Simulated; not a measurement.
# CH₅BOSi: trial inputs and their diagnosis

3 inputs were typed for CH₅BOSi. Each is run as it stands; the log then has to tell whether the result can be used.

Computed with an electronic-structure code, Gaussian basis. Level: the settings change from run to run.

## 1. The geometry

The geometry comes from an earlier relaxation with PBE0-D4 in a triple-zeta def2 set; it is a stationary point, not always the lowest conformer.

SMILES `B1CO[SiH2]1`, 9 atoms, charge 0, spin multiplicity 1.

Atoms are counted from 1 here; the program's logs count them from 0.

Bond lengths: B1–C2 1.572 Å, B1–Si4 2.009 Å, B1–H5 1.190 Å, C2–O3 1.451 Å, C2–H6 1.100 Å, C2–H7 1.100 Å, O3–Si4 1.682 Å, Si4–H8 1.491 Å, Si4–H9 1.491 Å. Angles: C2–B1–Si4 81.1°, C2–B1–H5 130.0°, Si4–B1–H5 148.9°, B1–C2–O3 102.7°, B1–C2–H6 113.6°, B1–C2–H7 113.6°, O3–C2–H6 110.5°, O3–C2–H7 110.5°, H6–C2–H7 106.1°, C2–O3–Si4 97.0°, B1–Si4–O3 79.1°, B1–Si4–H8 120.9°, B1–Si4–H9 120.9°, O3–Si4–H8 112.9°, O3–Si4–H9 112.9°, H8–Si4–H9 107.2°.

## 2. Input 1

Input file in.yaml:

```yaml
crystal:
  periodic: [false, false, false]
  atoms:
    - {symbol: B, position_ang: [0.653474, 0.051133, -0.147743]}
    - {symbol: C, position_ang: [0.151184, -0.566396, 0.443753]}
    - {symbol: O, position_ang: [-0.775207, -0.251668, 0.352146]}
    - {symbol: Si, position_ang: [-0.445766, 0.476588, -0.465299]}
    - {symbol: H, position_ang: [1.357029, 0.068254, -0.266660]}
    - {symbol: H, position_ang: [0.204851, -1.321206, 0.323465]}
    - {symbol: H, position_ang: [0.314674, -0.403403, 1.257845]}
    - {symbol: H, position_ang: [-0.833905, 0.308853, -1.385306]}
    - {symbol: H, position_ang: [-0.797975, 1.521863, -0.156894]}
basis:
  gaussian: {orbitals: def2-TZVPP}
magnetization: {spin_polarized: true, initial_magnetization: 2}
hamiltonian: {xc: {name: LC-wPBE}}
```

Launch:

```console
dft run in.yaml --threads 2 --pin off --events-out ev --progress --plain --max-ram 4352MiB
```

Output:

```text
Functional definition: LC-wPBE
  name "LC-wPBE"
  cite "Vydrov & Scuseria, J. Chem. Phys. 125, 234109 (2006) doi:10.1063/1.2409292"
  cite "Heyd & Scuseria, J. Chem. Phys. 120, 7274 (2004) doi:10.1063/1.1668634"
  cite "Ernzerhof & Perdew, J. Chem. Phys. 109, 3313 (1998) doi:10.1063/1.476928"
  cite "Perdew, Burke & Ernzerhof, Phys. Rev. Lett. 77, 3865 (1996) doi:10.1103/PhysRevLett.77.3865"
  parent pbe
  parameter omega = 0.4/bohr
  exchange = pbe_x_sr(omega) + exact_x_lr(omega)
  correlation = pbe_c
1083 factors; their error is unknown
372 factors; integrals over basis functions are off by at most 1.6e-5 eV
mean field evaluation 1: about -11619.7556 eV, gradient 8.9e1 eV
mean field evaluation 2: about -11598.3672 eV, gradient 1.1e2 eV
mean field evaluation 4: about -11645.2893 eV, gradient 5.2e0 eV
mean field evaluation 8: about -11645.5661 eV, gradient 2.9e-1 eV
mean field evaluation 16: about -11645.5547 eV, gradient 5.3e-3 eV
mean field -11645.55472196 eV, -427.9662423914 hartree, gradient 2.3e-5 eV, S^2 2.008404; 0 other end points of the search recorded, 0 dependent functions left out
reference -11645.55472196 eV, -427.9662423917 hartree; 20, 18 occupied and 185, 187 virtual orbitals, 1083 factors
Total energy: -11645.55472196 eV, -427.9662423917 hartree
```

Wall time 7 s (2 threads of Arm Neoverse V1, shared host); peak memory 0.4 GiB.

What is wrong: It ended without an error, which proves nothing about the input. The geometry is squeezed well below its size. The shortest distance is 0.71 Å (B1–H5), against 1.10 Å in the relaxed molecule. It also asks for charge 0 and multiplicity 3, another species or state than the molecule above. Its energy is no property of the relaxed molecule. Cure: use the relaxed coordinates, and set charge and spin to those of the species named.

## 3. Input 2

Input file in.yaml:

```yaml
crystal:
  periodic: [false, false, false]
  atoms:
    - {symbol: B, position_ang: [0.879563, 0.043275, -0.222601]}
    - {symbol: C, position_ang: [0.153423, -0.757309, 0.726727]}
    - {symbol: O, position_ang: [-1.282891, -0.349744, 0.440050]}
    - {symbol: Si, position_ang: [-0.806975, 0.833521, -0.713441]}
    - {symbol: H, position_ang: [2.307262, 0.217688, -0.347759]}
    - {symbol: H, position_ang: [0.140053, -1.929029, 0.419041]}
    - {symbol: H, position_ang: [0.577471, -0.576477, 1.875193]}
    - {symbol: H, position_ang: [-1.430232, 0.539843, -2.077233]}
    - {symbol: H, position_ang: [-1.227307, 2.194968, -0.315793]}
basis:
  gaussian: {orbitals: def2-mTZVPP}
hamiltonian: {xc: {name: HSE06}}
accuracy: high
relax: {f_tol: 0.0001, max_steps: 1}
```

The command is unchanged.

Output:

```text
Functional definition: HSE06
  name "HSE06"
  cite "Heyd, Scuseria & Ernzerhof, J. Chem. Phys. 118, 8207 (2003) doi:10.1063/1.1564060"
  cite "Krukau, Vydrov, Izmaylov & Scuseria, J. Chem. Phys. 125, 224106 (2006) doi:10.1063/1.2404663"
  cite "Heyd & Scuseria, J. Chem. Phys. 120, 7274 (2004) doi:10.1063/1.1668634"
  cite "Ernzerhof & Perdew, J. Chem. Phys. 109, 3313 (1998) doi:10.1063/1.476928"
  cite "Perdew, Burke & Ernzerhof, Phys. Rev. Lett. 77, 3865 (1996) doi:10.1103/PhysRevLett.77.3865"
  parent pbe
  parameter a = 0.25
  parameter omega = 0.11/bohr
  # The whole range is PBE's own exchange, as in plane waves. The composition of these papers is wPBEh.
  exchange = pbe_x - a*pbe_x_sr(omega) + a*exact_x_sr(omega)
  correlation = pbe_c
2603 factors; integrals over basis functions are off by at most 2.3e-9 eV
115 factors; integrals over basis functions are off by at most 6.0e-10 eV
mean field evaluation 1: about -11703.0950 eV, gradient 5.6e1 eV
mean field evaluation 2: about -11679.3062 eV, gradient 1.2e2 eV
mean field evaluation 4: about -11709.8169 eV, gradient 8.8e0 eV
mean field evaluation 8: about -11710.0761 eV, gradient 6.7e-1 eV
mean field evaluation 16: about -11710.0774 eV, gradient 7.2e-5 eV
mean field -11710.07742110 eV, -430.3374078497 hartree, gradient 5.4e-8 eV, S^2 0.000000; 0 other end points of the search recorded, 0 dependent functions left out
the calculation of the forces begins
reference -11710.07742547 eV, -430.3374080104 hartree; 19, 19 occupied and 95, 95 virtual orbitals, 2603 factors
relax step   1: F+E_penalty+E_count = -11710.07742110 eV  Δ(F+E_penalty+E_count) = +0.000e0 eV  max|allowed force component| = 6.503e0 eV/Å  Δτ_max = 0.0000 Å  (32 SCF iters, accepted)
Error: geometry relaxation did not converge after 1 steps: max|allowed force component| = 6.50e0 eV/Å (threshold 1.0e-4). Raise `relax.max_steps` over both its present limit and 1, loosen `relax.f_tol`, or start from a geometry closer to equilibrium. Where this run's directory can be resumed (`checkpoint.write`), a resume goes on for up to `relax.max_steps` more
```

Run time: 10 s. Hardware: 2 threads of Arm Neoverse V1, shared host; peak memory 0.49 GiB.

**Diagnosis.** The run did not converge. The relaxation is allowed too few steps for its threshold. The start was also shaken off the relaxed geometry, so there is far to go. Fix: raise relax.max_steps.

## 4. Input 3

Input file in.yaml:

```yaml
crystal:
  periodic: [false, false, false]
  atoms:
    - {symbol: B, position_ang: [2.058147, 0.161045, -0.465322]}
    - {symbol: C, position_ang: [0.476162, -1.529049, 1.397618]}
    - {symbol: O, position_ang: [-2.092757, -0.679406, 0.950656]}
    - {symbol: Si, position_ang: [-1.403960, 1.501036, -1.256127]}
    - {symbol: H, position_ang: [4.274025, 0.214970, -0.839857]}
    - {symbol: H, position_ang: [0.645186, -3.566740, 1.018768]}
    - {symbol: H, position_ang: [0.991081, -1.270535, 3.395691]}
    - {symbol: H, position_ang: [-2.626420, 0.972748, -3.739785]}
    - {symbol: H, position_ang: [-2.154222, 4.108435, -0.494144]}
basis:
  gaussian: {orbitals: aug-cc-pVTZ, fitting: {mean_field: cc-pVTZ-jkfit}}
magnetization: {spin_polarized: true, initial_magnetization: 2}
hamiltonian: {xc: {name: r2SCAN}}
```

Launched as before.

Output:

```text
Functional definition: r2SCAN
  name "r2SCAN"
  cite "Furness, Kaplan, Ning, Perdew & Sun, J. Phys. Chem. Lett. 11, 8208 (2020) doi:10.1021/acs.jpclett.0c02405"
  cite "Furness, Kaplan, Ning, Perdew & Sun, J. Phys. Chem. Lett. 11, 9248 (2020) doi:10.1021/acs.jpclett.0c03077"
  parent r2scan
  parameter k0 = 0.174
  parameter k1 = 0.065
  parameter a1 = 4.9479
  exchange = r2scan_x(k0 = k0, k1 = k1, a1 = a1)
  correlation = r2scan_c
508 factors; integrals over basis functions are off by at most 8.0e-1 eV
mean field evaluation 1: about -11657.0229 eV, gradient 6.7e1 eV
mean field evaluation 2: about -11038.2550 eV, gradient 1.4e2 eV
mean field evaluation 4: about -11560.9442 eV, gradient 8.9e1 eV
mean field evaluation 8: about -11687.6659 eV, gradient 5.8e0 eV
mean field evaluation 16: about -11688.6423 eV, gradient 5.3e-1 eV
mean field evaluation 32: about -11668.6406 eV, gradient 5.3e1 eV
mean field evaluation 64: about -11688.8295 eV, gradient 2.7e-1 eV
Error: SIGTERM received: run cancelled behind 79 evaluations of the mean field
```

Wall time 91 s (2 threads of Arm Neoverse V1, shared host).

What is wrong: Time ran out. The coordinates are in bohr but typed as ångström. The shortest distance is 2.08 Å (C2–H7), against 1.10 Å in the relaxed molecule. It also asks for charge 0 and multiplicity 3, another species or state than the molecule above. To mend it, take the coordinates from the file in ångström, and set charge and spin to those of the species named.

## 5. Summary

| input | level | ended | cause | time |
| --- | --- | --- | --- | --- |
| 1 | LC-wPBE/def2-TZVPP | converged | the geometry is squeezed well below its size | 7 s |
| 2 | HSE06/def2-mTZVPP | not converged | the relaxation is allowed too few steps for its threshold | 10 s |
| 3 | r2SCAN/aug-cc-pVTZ | timeout | the coordinates are in bohr but typed as ångström | 91 s |

In words: 1 converged, 1 not converged, 1 timeout. The dangerous case is the input that converges on a wrong geometry, charge, spin, basis or grid: often only a look at the input shows it.
